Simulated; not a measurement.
# NaHF2: a jump into a vacancy on the Na sites, part 3 of 4

This session takes NaHF2 and sets out to estimate the barrier for vacancy migration on the Na sites.

DFT PBE+D3(BJ), scalar-relativistic, plane waves, PAW.

### 5 Relaxing the state after the jump

Input file input.yaml:

```yaml
crystal:
  lattice:
    - [-3.4752509545, 2.0064370741, -4.6076372663]
    - [3.4752509545, 2.0064370741, -4.6076372663]
    - [0.0, -4.0128741481, -4.6076372664]
  atoms:
    - { symbol: Na, position: [0.5, 1.0, 0.5] }
    - { symbol: Na, position: [0.5, 0.5, 1.0] }
    - { symbol: Na, position: [1.0, 1.0, 1.0] }
    - { symbol: H, position: [1.0, 0.5, 1.0] }
    - { symbol: H, position: [0.5, 1.0, 1.0] }
    - { symbol: H, position: [1.0, 1.0, 0.5] }
    - { symbol: H, position: [0.5, 0.5, 0.5] }
    - { symbol: F, position: [0.0827375783, 0.5827375783, 0.0827375783] }
    - { symbol: F, position: [0.5827375783, 0.0827375783, 0.0827375783] }
    - { symbol: F, position: [0.0827375783, 0.0827375783, 0.5827375783] }
    - { symbol: F, position: [0.5827375783, 0.5827375783, 0.5827375783] }
    - { symbol: F, position: [0.9172624217, 0.4172624217, 0.9172624217] }
    - { symbol: F, position: [0.4172624217, 0.9172624217, 0.9172624217] }
    - { symbol: F, position: [0.9172624217, 0.9172624217, 0.4172624217] }
    - { symbol: F, position: [0.4172624217, 0.4172624217, 0.4172624217] }
total_charge: -1
basis:
  ecutwfc: 420
kpoints:
  mp_grid: { grid: [3, 3, 3] }
hamiltonian:
  xc: pbe
  dispersion: d3bj
scf:
  occupations: { method: gaussian, width: 0.05 }
output:
  forces: true
  stress: true
  eigenvalues: true
  write_density: true
  write_potential: true
  elf: true
  volumetric_format: npy
relax:
  adjacent_minimum: "off"
  f_tol: 0.02
  max_steps: 50
```

Started as:

```console
$ dft run input.yaml --threads 4 --pin off --max-ram 9216MiB --backend cpu --events-out ev --progress --plain --runs-dir out
```

Standard output:

```text
Warning: output.stress: scf.convergence.dr2_threshold = 1e-7 eV (the SCF's general default) is looser than the 1.5e-9 eV advised for a printed stress (1e-10 eV for each atom of the cell: 15). What an SCF threshold leaves in a stress goes as its square root, and in the free energy as the threshold itself, and one threshold admits the most on a small cell: of the crystals measured, under no hybrid functional and no lock of the moments, on runs that ended without the residual-converged pass, on stresses that held no estimate of that error, the worst erred by over 100 MPa in a component at 1e-7 eV an atom and by under 5 at 1e-10. Every solve of this run answers to scf.convergence.dr2_threshold, and the tensor of one is reported: a single SCF on the reported geometry and on this run's grids (its basis.xc_grid and basis.ecutrho_ratio typed), with scf.convergence.dr2_threshold at 1.5e-9 eV or tighter, prints it and tightens no other solve. Else set scf.convergence.dr2_threshold to 1.5e-9 eV or tighter. The threshold is an SCF's pass mark: one that does not reach it within its budget of iterations ends unconverged, or closes short of it on a stop that the run arms, and scf.convergence.dr2_threshold's page says what that costs each kind of run
Warning: RAYON_NUM_THREADS=4 ignored (pool sized by the plan → 4); use --threads N
Engine: dft, aarch64-unknown-linux-gnu
Pseudopotentials: kind: paw
Pseudopotential: Na, paw, valence charge 9, recommended cutoff 420 eV (normal), Na.paw
Pseudopotential: H, paw, valence charge 1, recommended cutoff 420 eV (normal), H.paw
Pseudopotential: F, paw, valence charge 7, recommended cutoff 420 eV (normal), F.paw
Functional definition: PBE
  parameter kappa = 0.804
  parameter beta = 0.06672455060314922
  exchange = pbe_x(kappa = kappa, mu = beta*pi^2/3)
  correlation = pbe_c(beta = beta)
Crystal: 15 atoms, lattice volume = 192.771 Å³
Basis set: ecut = 420 eV, 3813 PW (Γ), exchange–correlation on 90×90×90 points (8 copies of the dense FFT grid, shifted against one another)
Bands: 59, of which v1, the nominal top of the filled ones, is band 44 counted from 1 (43 counted from 0)
Symmetry: 12 space group operations
Space group: R-3m (ITA 166), of the structure as read, at distance tolerance 5.8e-5 Å
k-points: 6 of 27
Non-local potential: Na, projectors of the file, l = 0: 3, l = 1: 2, l = 2: 1
Non-local potential: H, projectors of the file, l = 0: 2, l = 1: 1
Non-local potential: F, projectors of the file, l = 0: 2, l = 1: 2, l = 2: 1
PAW form: soft (Blöchl's): semilocal exchange-correlation on the pseudo side does not see the compensation charge
PAW one-centre angular grid: Na, 110 points (default); XC on 64 Gauss nodes
PAW one-centre angular grid: H, 110 points (default); XC on 64 Gauss nodes
PAW one-centre angular grid: F, 110 points (default); XC on 64 Gauss nodes
Initial density: superposition of atomic densities (neutral atoms scaled as one to the charged cell's electrons: chi_scale 0, normalization atom), corrected by the library's trained network
Initial wavefunctions: pseudopotential atomic-orbital guess
Functional: x = pbe(κ = 0.804, μ = 0.2195149727645171), c = pbe(β = 0.06672455060314922)
SCF iter   1: F=—  HF=-11000.367363 eV  |F-HF|=—  |Δ(HF+E_count)|=         —  Δρ=3.14e-2  dr2=1.18e0  ethr=1.77e-3  ⟨swp⟩=6.0  Hψ=1497  notcnv=0  defer=10
preconditioner: auto → Resta (q_TF=auto, 2.394 Å⁻¹)  ε∞=2.3  [insulator: Δε(μ)=6.324 eV  Ē_g=21.121 eV  σ=0.050 eV  W_gap=1.00  n_scr=50 (ndim 8)  ℏωp=24.2 eV  f_vac=0.307  D(μ)=0.00/eV (n_scr^D=0)  ε∞_Penn≈2.3]
SCF iter   2: F=—  HF=-10999.950325 eV  |F-HF|=—  |Δ(HF+E_count)|=   4.17e-1  Δρ=6.93e-3  dr2=1.01e-1  ethr=1.34e-3  ⟨swp⟩=2.0  Hψ=644  notcnv=0  defer=52
SCF iter   3: F=—  HF=-10999.918764 eV  |F-HF|=—  |Δ(HF+E_count)|=   3.16e-2  Δρ=2.95e-3  dr2=2.87e-2  ethr=1.14e-4  ⟨swp⟩=2.7  Hψ=557  notcnv=0  defer=52
SCF iter   4: F=—  HF=-10999.905741 eV  |F-HF|=—  |Δ(HF+E_count)|=   1.30e-2  Δρ=8.57e-4  dr2=1.77e-3  ethr=3.26e-5  ⟨swp⟩=3.0  Hψ=604  notcnv=0  defer=52
SCF iter   5: F=—  HF=-10999.905121 eV  |F-HF|=—  |Δ(HF+E_count)|=   6.20e-4  Δρ=2.70e-4  dr2=1.23e-4  ethr=2.01e-6  ⟨swp⟩=2.0  Hψ=568  notcnv=0  defer=52
SCF iter   6: F=—  HF=-10999.905180 eV  |F-HF|=—  |Δ(HF+E_count)|=   5.89e-5  Δρ=1.65e-4  dr2=2.85e-5  ethr=1.40e-7  ⟨swp⟩=2.0  Hψ=521  notcnv=0  defer=52
SCF iter   7: F=-10999.905174 eV  HF=-10999.905173 eV  |F-HF|=7.85e-7  |Δ(HF+E_count)|=   7.38e-6  Δρ=2.64e-5  dr2=1.04e-6  ethr=1.14e-8  ⟨swp⟩=17.7  Hψ=3439  notcnv=0
SCF 1 converged in 7 iterations: F = -10999.905174 eV  dr2 = 1.04e-6
relax step   1: F+E_penalty+E_count = -10999.90517361 eV  Δ(F+E_penalty+E_count) = +0.000e0 eV  max|allowed force component| = 3.441e-1 eV/Å  Δτ_max = 0.0000 Å  (7 SCF iters, dr2 threshold 1.00e-5 eV, accepted)
Initial density: handed on by an earlier stage of this run
Initial wavefunctions: those handed on with the density
iter 1 solved again at ethr=4.64e-5 eV; its pass at ethr=3.10e-3 eV (dr2=4.08e-2 eV) is discarded
SCF iter   1: F=—  HF=-11000.047762 eV  |F-HF|=—  |Δ(HF+E_count)|=         —  Δρ=8.92e-3  dr2=3.82e-2  ethr=4.64e-5  ⟨swp⟩=1.8  Hψ=1178  notcnv=0  defer=52
preconditioner: auto → Resta (q_TF=auto, 2.394 Å⁻¹)  ε∞=2.2  [insulator: Δε(μ)=6.628 eV  Ē_g=21.672 eV  σ=0.050 eV  W_gap=1.00  n_scr=50 (ndim 8)  ℏωp=24.2 eV  f_vac=0.282  D(μ)=0.00/eV (n_scr^D=0)  ε∞_Penn≈2.2]
SCF iter   2: F=—  HF=-11000.042582 eV  |F-HF|=—  |Δ(HF+E_count)|=   5.18e-3  Δρ=4.20e-3  dr2=7.47e-3  ethr=4.34e-5  ⟨swp⟩=2.8  Hψ=517  notcnv=0  defer=52
SCF iter   3: F=—  HF=-11000.043204 eV  |F-HF|=—  |Δ(HF+E_count)|=   6.22e-4  Δρ=5.12e-4  dr2=1.55e-4  ethr=8.49e-6  ⟨swp⟩=2.2  Hψ=468  notcnv=0  defer=52
SCF iter   4: F=—  HF=-11000.043238 eV  |F-HF|=—  |Δ(HF+E_count)|=   3.45e-5  Δρ=2.55e-4  dr2=6.86e-5  ethr=1.76e-7  ⟨swp⟩=2.0  Hψ=548  notcnv=0  defer=52
SCF iter   5: F=-11000.043222 eV  HF=-11000.043219 eV  |F-HF|=2.10e-6  |Δ(HF+E_count)|=   1.89e-5  Δρ=4.41e-5  dr2=2.19e-6  ethr=8.41e-9  ⟨swp⟩=16.8  Hψ=3125  notcnv=0
SCF 2 converged in 5 iterations: F = -11000.043222 eV  dr2 = 2.19e-6
relax step   2: F+E_penalty+E_count = -11000.04322157 eV  Δ(F+E_penalty+E_count) = -1.380e-1 eV  max|allowed force component| = 1.681e-1 eV/Å  Δτ_max = 0.0884 Å  (5 SCF iters, dr2 threshold 7.40e-6 eV, accepted)
SCF iter   1: F=—  HF=-11000.095301 eV  |F-HF|=—  |Δ(HF+E_count)|=         —  Δρ=9.29e-3  dr2=4.06e-2  ethr=4.77e-4  ⟨swp⟩=4.8  Hψ=970  notcnv=0  defer=52
preconditioner: auto → Resta (q_TF=auto, 2.394 Å⁻¹)  ε∞=2.2  [insulator: Δε(μ)=6.661 eV  Ē_g=21.711 eV  σ=0.050 eV  W_gap=1.00  n_scr=50 (ndim 8)  ℏωp=24.2 eV  f_vac=0.287  D(μ)=0.00/eV (n_scr^D=0)  ε∞_Penn≈2.2]
SCF iter   2: F=—  HF=-11000.089397 eV  |F-HF|=—  |Δ(HF+E_count)|=   5.90e-3  Δρ=4.36e-3  dr2=7.83e-3  ethr=4.61e-5  ⟨swp⟩=2.7  Hψ=534  notcnv=0  defer=52
SCF iter   3: F=—  HF=-11000.090271 eV  |F-HF|=—  |Δ(HF+E_count)|=   8.74e-4  Δρ=7.70e-4  dr2=4.61e-4  ethr=8.89e-6  ⟨swp⟩=2.2  Hψ=503  notcnv=0  defer=52
SCF iter   4: F=—  HF=-11000.090129 eV  |F-HF|=—  |Δ(HF+E_count)|=   1.42e-4  Δρ=2.91e-4  dr2=7.33e-5  ethr=5.24e-7  ⟨swp⟩=2.2  Hψ=543  notcnv=0  defer=52
SCF iter   5: F=—  HF=-11000.090133 eV  |F-HF|=—  |Δ(HF+E_count)|=   4.61e-6  Δρ=1.33e-4  dr2=1.51e-5  ethr=8.32e-8  ⟨swp⟩=2.0  Hψ=371  notcnv=0  defer=52
SCF iter   6: F=—  HF=-11000.090136 eV  |F-HF|=—  |Δ(HF+E_count)|=   2.56e-6  Δρ=4.82e-5  dr2=2.41e-6  ethr=1.71e-8  ⟨swp⟩=2.7  Hψ=534  notcnv=0  defer=52
SCF iter   7: F=-11000.090136 eV  HF=-11000.090136 eV  |F-HF|=6.46e-8  |Δ(HF+E_count)|=   2.44e-7  Δρ=1.14e-5  dr2=1.60e-7  ethr=2.01e-9  ⟨swp⟩=16.2  Hψ=2712  notcnv=0
SCF 3 converged in 7 iterations: F = -11000.090136 eV  dr2 = 1.60e-7
  Residual-converged pass: ⟨swp⟩=1.0  Hψ=378  notcnv=0  max |occ|·‖R‖ = 7.0e-9 eV (tolerance 1.0e-8 eV)  dr2=1.60e-7  dr2_onsite=1.15e-8  max |Δocc| = 0.0e0
relax step   3: F+E_penalty+E_count = -11000.09013563 eV  Δ(F+E_penalty+E_count) = -4.691e-2 eV  max|allowed force component| = 1.075e-1 eV/Å  Δτ_max = 0.0926 Å  (7 SCF iters, dr2 threshold 1.77e-6 eV, accepted)
SCF iter   1: F=—  HF=-11000.091289 eV  |F-HF|=—  |Δ(HF+E_count)|=         —  Δρ=8.75e-4  dr2=2.78e-4  ethr=1.04e-6  ⟨swp⟩=2.0  Hψ=734  notcnv=0  defer=52
preconditioner: auto → Resta (q_TF=auto, 2.394 Å⁻¹)  ε∞=2.2  [insulator: Δε(μ)=6.672 eV  Ē_g=21.723 eV  σ=0.050 eV  W_gap=1.00  n_scr=50 (ndim 8)  ℏωp=24.2 eV  f_vac=0.287  D(μ)=0.00/eV (n_scr^D=0)  ε∞_Penn≈2.2]
SCF iter   2: F=—  HF=-11000.091315 eV  |F-HF|=—  |Δ(HF+E_count)|=   2.63e-5  Δρ=4.01e-4  dr2=3.74e-5  ethr=3.15e-7  ⟨swp⟩=2.0  Hψ=517  notcnv=0  defer=52
SCF iter   3: F=—  HF=-11000.091326 eV  |F-HF|=—  |Δ(HF+E_count)|=   1.11e-5  Δρ=1.81e-4  dr2=7.45e-6  ethr=4.25e-8  ⟨swp⟩=2.0  Hψ=340  notcnv=0  defer=52
SCF iter   4: F=-11000.091330 eV  HF=-11000.091330 eV  |F-HF|=1.27e-10  |Δ(HF+E_count)|=   3.41e-6  Δρ=6.53e-6  dr2=4.03e-8  ethr=3.14e-9  ⟨swp⟩=15.3  Hψ=2688  notcnv=0
SCF 4 converged in 4 iterations: F = -11000.091330 eV  dr2 = 4.03e-8
  Residual-converged pass: ⟨swp⟩=1.0  Hψ=378  notcnv=0  max |occ|·‖R‖ = 7.0e-9 eV (tolerance 1.0e-8 eV)  dr2=4.03e-8  dr2_onsite=2.13e-9  max |Δocc| = 0.0e0
relax step   4: F+E_penalty+E_count = -11000.09132952 eV  Δ(F+E_penalty+E_count) = -1.194e-3 eV  max|allowed force component| = 1.767e-2 eV/Å  Δτ_max = 0.0044 Å  (4 SCF iters, dr2 threshold 2.76e-6 eV, accepted)
iter 1 solved again at ethr=4.32e-11 eV; its pass at ethr=3.10e-3 eV (dr2=3.80e-8 eV) is discarded
SCF iter   1: F=—  HF=-11000.091294 eV  |F-HF|=—  |Δ(HF+E_count)|=         —  Δρ=6.76e-6  dr2=3.81e-8  ethr=4.32e-11  ⟨swp⟩=1.0  Hψ=864  notcnv=0
preconditioner: auto → Resta (q_TF=auto, 2.394 Å⁻¹)  ε∞=2.2  [insulator: Δε(μ)=6.664 eV  Ē_g=21.720 eV  σ=0.050 eV  W_gap=1.00  n_scr=50 (ndim 8)  ℏωp=24.2 eV  f_vac=0.287  D(μ)=0.00/eV (n_scr^D=0)  ε∞_Penn≈2.2]
SCF iter   2: F=-11000.091330 eV  HF=-11000.091330 eV  |F-HF|=2.96e-9  |Δ(HF+E_count)|=   3.54e-5  Δρ=3.43e-6  dr2=1.39e-8  ethr=4.32e-11  ⟨swp⟩=10.0  Hψ=2365  notcnv=0
SCF 5 converged in 2 iterations: F = -11000.091330 eV  dr2 = 1.39e-8
relax step   5: F+E_penalty+E_count = -11000.09132952 eV  Δ(F+E_penalty+E_count) = -5.361e-9 eV  max|allowed force component| = 1.766e-2 eV/Å  Δτ_max = 0.0000 Å  (2 SCF iters, accepted)
SCF converged after 2 iterations
Free energy (F): -11000.091330 eV
Harris-Foulkes:  -11000.091330 eV  (|F-HF|=2.96e-9)
Internal energy: -11000.091330 eV  (E = F + TS)
E sigma→0 (E₀):  -11000.091330 eV
Fermi energy:    1.128118 eV
--- Per-component energies (eV) ---
  E_band       = -1217.788697
  E_kinetic    = 2080.277349
  E_local      = -10083.695469  (includes V_loc(G=0)·N_el)
  E_nonlocal   = 941.331722
  E_hartree    = 3761.209214
  E_xc         = -800.022826
  E_vxc        = -1026.179798  (∫ρ·V_xc dr)
  E_paw        = -2397.564342  (= ΣΔE_a)
  E_vpaw       = -651.953244  (= ΣTr[D̂ρ^β])
  E_aug_tail   = 0.012898  (compensation charges beyond the density's cutoff)
  E_ewald      = -4500.678705
  E_disp       = -0.961171  (pairwise vdW)
  E_smearing   = -0.000000  (= −TS)
  E_closure    = 0.000000  (closes the sum)
  E_deformation_potential = -7.992077  (in the stress; not in F)
  Σ components = -11000.091330   (vs F -11000.091330, Δ=0.00e0)
--- Forces (eV/Å), atoms counted from 1 ---
  atom   1  Na     0.00000000     0.00000000    -0.00000000
  atom   2  Na     0.00000000     0.00000000    -0.00000000
  atom   3  Na    -0.00000000     0.00000000     0.00000000
  atom   4  H     -0.00000000     0.00000000    -0.00000000
  atom   5  H     -0.00000000     0.00000000     0.00000000
  atom   6  H      0.00000000     0.00000000     0.00000000
  atom   7  H     -0.00000000     0.00000000    -0.00000000
  atom   8  F      0.00000000     0.00261741    -0.01766219
  atom   9  F      0.00000000     0.00000000    -0.00262781
  atom  10  F     -0.00226675    -0.00130871    -0.01766219
  atom  11  F      0.00226675    -0.00130871    -0.01766219
  atom  12  F     -0.00000000    -0.00261741     0.01766219
  atom  13  F     -0.00000000    -0.00000000     0.00262781
  atom  14  F      0.00226675     0.00130871     0.01766219
  atom  15  F     -0.00226675     0.00130871     0.01766219
  max |Σ_I F_I| component: 8.67e-19 eV/Å
--- Stress (GPa, compression-positive) ---
       -1.385892      -0.000000      -0.000000
       -0.000000      -1.385892      -0.000000
       -0.000000      -0.000000       0.072914
  P = ⅓ Tr σ = -0.8996 GPa (-8.996 kbar)
--- Band table (eV; the first three rows and the last of 6) ---
  k-point 0: bands = ["-49.3588", "-49.3554", "-49.3554", "-23.5932", "-22.7444", "-22.6506", "-22.6506", "-22.6172", "-21.9276", "-21.9153", "-21.9153", "-21.3114", "-21.3114", "-21.2544", "-21.2504", "-21.2504", "-21.0973", "-20.8339", "-20.8339", "-20.8275", "-7.8743", "-6.9865", "-6.8484", "-6.8484", "-4.2284", "-4.2284", "-3.9102", "-3.6642", "-3.6642", "-3.3677", "-3.3677", "-3.2879", "-3.1623", "-2.9636", "-2.8240", "-2.8240", "-2.8112", "-2.8112", "-2.7485", "-2.7485", "-2.5926", "-2.5095", "-2.2174", "-2.2174", "4.4598", "9.2413", "9.2413", "9.3577", "9.7230", "9.7230", "9.9846", "10.8882", "11.1900", "11.1900", "11.4851", "11.4851", "11.5932", "11.5993", "12.0174"]
  k-point 1: bands = ["-49.3580", "-49.3561", "-49.3554", "-23.6148", "-22.7837", "-22.7068", "-22.6791", "-22.5578", "-21.9191", "-21.8156", "-21.8042", "-21.3097", "-21.2881", "-21.2517", "-21.2138", "-21.2105", "-21.1388", "-20.9366", "-20.9322", "-20.8319", "-7.8180", "-6.9907", "-6.8861", "-6.8244", "-4.1931", "-4.1660", "-3.8141", "-3.7165", "-3.5776", "-3.4499", "-3.3532", "-3.3230", "-3.2311", "-3.0349", "-2.9201", "-2.8552", "-2.7951", "-2.7505", "-2.7194", "-2.6956", "-2.6223", "-2.5559", "-2.3178", "-2.2043", "5.2581", "7.1852", "8.9528", "9.3291", "10.1502", "10.3476", "10.3559", "10.5683", "10.6503", "11.0127", "11.9435", "11.9722", "12.0050", "12.9670", "13.1189"]
  k-point 2: bands = ["-49.3580", "-49.3561", "-49.3554", "-23.6370", "-22.8091", "-22.7499", "-22.7220", "-22.5031", "-21.8311", "-21.7901", "-21.6371", "-21.3094", "-21.2826", "-21.2515", "-21.2127", "-21.2109", "-21.1746", "-21.0142", "-20.9405", "-20.9279", "-7.7758", "-6.9707", "-6.8940", "-6.8314", "-4.2722", "-4.1611", "-3.8061", "-3.6295", "-3.5985", "-3.5414", "-3.3956", "-3.3035", "-3.2089", "-3.0434", "-2.9048", "-2.8816", "-2.8746", "-2.7736", "-2.6712", "-2.6079", "-2.5621", "-2.5452", "-2.2991", "-2.2715", "5.5949", "7.8927", "8.1634", "8.3248", "9.3184", "9.6205", "10.7504", "11.0014", "11.4227", "11.5973", "11.8092", "12.2645", "12.5079", "13.1746", "13.6526"]
  k-point 5: bands = ["-49.3580", "-49.3561", "-49.3554", "-23.6586", "-22.8072", "-22.7942", "-22.7713", "-22.4617", "-21.7035", "-21.6538", "-21.6272", "-21.3091", "-21.2638", "-21.2515", "-21.2244", "-21.1508", "-21.1492", "-21.0930", "-21.0807", "-21.0130", "-7.7690", "-6.9216", "-6.8681", "-6.8313", "-4.3393", "-4.2658", "-3.9401", "-3.5693", "-3.5239", "-3.4826", "-3.3996", "-3.3697", "-3.1438", "-3.0264", "-2.9341", "-2.8338", "-2.7937", "-2.7650", "-2.6839", "-2.6759", "-2.6053", "-2.4871", "-2.3657", "-2.2312", "6.4981", "6.9446", "7.9871", "8.3334", "8.5402", "10.0185", "10.2808", "11.0813", "11.6671", "11.8550", "12.2980", "13.1217", "13.2638", "13.3193", "13.5058"]
--- Relaxed structure (5 steps of the walk, 5 accepted, 0 SCFs on fresh bases) ---
  F+E_penalty+E_count = -11000.09132952 eV   max|allowed force component| = 1.766e-2 eV/Å
  atoms:
    - { symbol: Na, position: [0.5, 1.0, 0.4999999999999998] }
    - { symbol: Na, position: [0.5000000000000001, 0.5000000000000001, 1.0] }
    - { symbol: Na, position: [1.0, 1.0, 0.9999999999999998] }
    - { symbol: H, position: [1.0, 0.5000000000000001, 0.9999999999999998] }
    - { symbol: H, position: [0.5000000000000001, 1.0, 0.9999999999999998] }
    - { symbol: H, position: [1.0, 1.0, 0.4999999999999999] }
    - { symbol: H, position: [0.5, 0.5, 0.4999999999999999] }
    - { symbol: F, position: [0.09615052973235388, 0.5961505297323538, 0.05171280033212544] }
    - { symbol: F, position: [0.5821646600826956, 0.08216466008269568, 0.08216466008269563] }
    - { symbol: F, position: [0.09615052973235388, 0.05171280033212544, 0.5961505297323538] }
    - { symbol: F, position: [0.5517128003321256, 0.5961505297323539, 0.5961505297323539] }
    - { symbol: F, position: [0.9038494702676461, 0.40384947026764606, 0.9482871996678743] }
    - { symbol: F, position: [0.4178353399173043, 0.9178353399173043, 0.9178353399173041] }
    - { symbol: F, position: [0.9038494702676461, 0.9482871996678746, 0.4038494702676457] }
    - { symbol: F, position: [0.4482871996678746, 0.40384947026764617, 0.40384947026764606] }
```

It took 6.6 s on 4 threads of Arm Neoverse V1, shared host; peak memory 0.59 GiB.

Step by step:

```
step  E - E(step 1) (eV/cell)  largest force component (eV/Å)
   1                   0.0000                          0.3441
   2                  -0.1380                          0.1681
   3                  -0.1850                          0.1075
   4                  -0.1862                          0.0177
   5                  -0.1862                          0.0177
```

Step 1 is the start.

Density in a lattice plane of the grid's cell (edges 6.11 and 6.11 Å, at 1.000 of the third edge), which holds Na and H.

Values in e/Å³, 12 rows by 12 columns:
```
 5.13  2.74  0.15  0.30  2.24  3.55  0.96  0.25  0.13  0.07  0.04  0.41
 0.14  0.16  0.06  0.11  0.80  2.33  0.86  0.13  0.03  0.02  0.02  0.04
 0.37  0.52  0.18  0.05  0.11  0.31  0.24  0.07  0.02  0.01  0.02  0.09
 1.14  4.87  1.77  0.19  0.06  0.15  0.13  0.04  0.02  0.02  0.03  0.15
 1.02  6.02  5.15  0.54  0.17  2.68  4.54  0.28  0.04  0.09  0.14  0.25
 1.35  1.11  1.26  0.37  0.14  4.54 18.99  4.54  0.14  0.37  1.26  1.11
 1.02  0.25  0.14  0.09  0.04  0.28  4.54  2.68  0.17  0.54  5.15  6.02
 1.14  0.15  0.03  0.02  0.02  0.04  0.13  0.15  0.06  0.19  1.77  4.87
 0.37  0.09  0.02  0.01  0.02  0.07  0.24  0.31  0.11  0.05  0.18  0.52
 0.14  0.04  0.02  0.02  0.03  0.13  0.86  2.33  0.80  0.11  0.06  0.16
 5.13  0.41  0.04  0.07  0.13  0.25  0.96  3.55  2.24  0.30  0.15  2.74
20.75  5.13  0.12  0.25  0.81  0.91  1.35  0.91  0.81  0.25  0.12  5.13
```
Columns run along the first of these edges and rows up along the second, over one cell in 12 and 12 even steps from the bottom left corner. Atoms in the plane (fractional): Na at (0.50, 0.50), Na at (1.00, 0.00), H at (0.50, 0.00), H at (1.00, 0.50).

ELF in the same plane.

Values, 12 rows by 12 columns:
```
0.58 0.60 0.05 0.53 0.82 0.77 0.64 0.21 0.23 0.24 0.02 0.30
0.03 0.04 0.01 0.21 0.76 0.83 0.72 0.23 0.03 0.02 0.01 0.02
0.64 0.65 0.36 0.03 0.20 0.51 0.53 0.24 0.02 0.00 0.02 0.30
0.77 0.80 0.80 0.35 0.01 0.07 0.05 0.01 0.01 0.02 0.03 0.26
0.68 0.72 0.80 0.65 0.06 0.61 0.60 0.32 0.02 0.30 0.26 0.22
0.72 0.67 0.75 0.64 0.04 0.60 0.22 0.60 0.04 0.64 0.75 0.67
0.68 0.22 0.26 0.30 0.02 0.32 0.60 0.61 0.06 0.65 0.80 0.72
0.77 0.26 0.03 0.02 0.01 0.01 0.05 0.07 0.01 0.35 0.80 0.80
0.64 0.30 0.02 0.00 0.02 0.24 0.53 0.51 0.20 0.03 0.36 0.65
0.03 0.02 0.01 0.02 0.03 0.23 0.72 0.83 0.76 0.21 0.01 0.04
0.58 0.30 0.02 0.24 0.23 0.21 0.64 0.77 0.82 0.53 0.05 0.60
0.12 0.58 0.03 0.54 0.73 0.64 0.71 0.64 0.73 0.54 0.03 0.58
```
Columns run along the first of these edges and rows up along the second, over one cell in 12 and 12 even steps from the bottom left corner. Atoms in the plane (fractional): Na at (0.50, 0.50), Na at (1.00, 0.00), H at (0.50, 0.00), H at (1.00, 0.50).

Both are smooth fields of the valence electrons: close to the nuclei they are not physical.

Outside the cores ELF peaks at 0.84 in the shell around F, 0.6 Å from F; 0.84 beside F, off the lines to its neighbours, 0.6 Å from F; 0.82 on the H–F line, 0.5 Å from H.

[end of part 3 of 4]
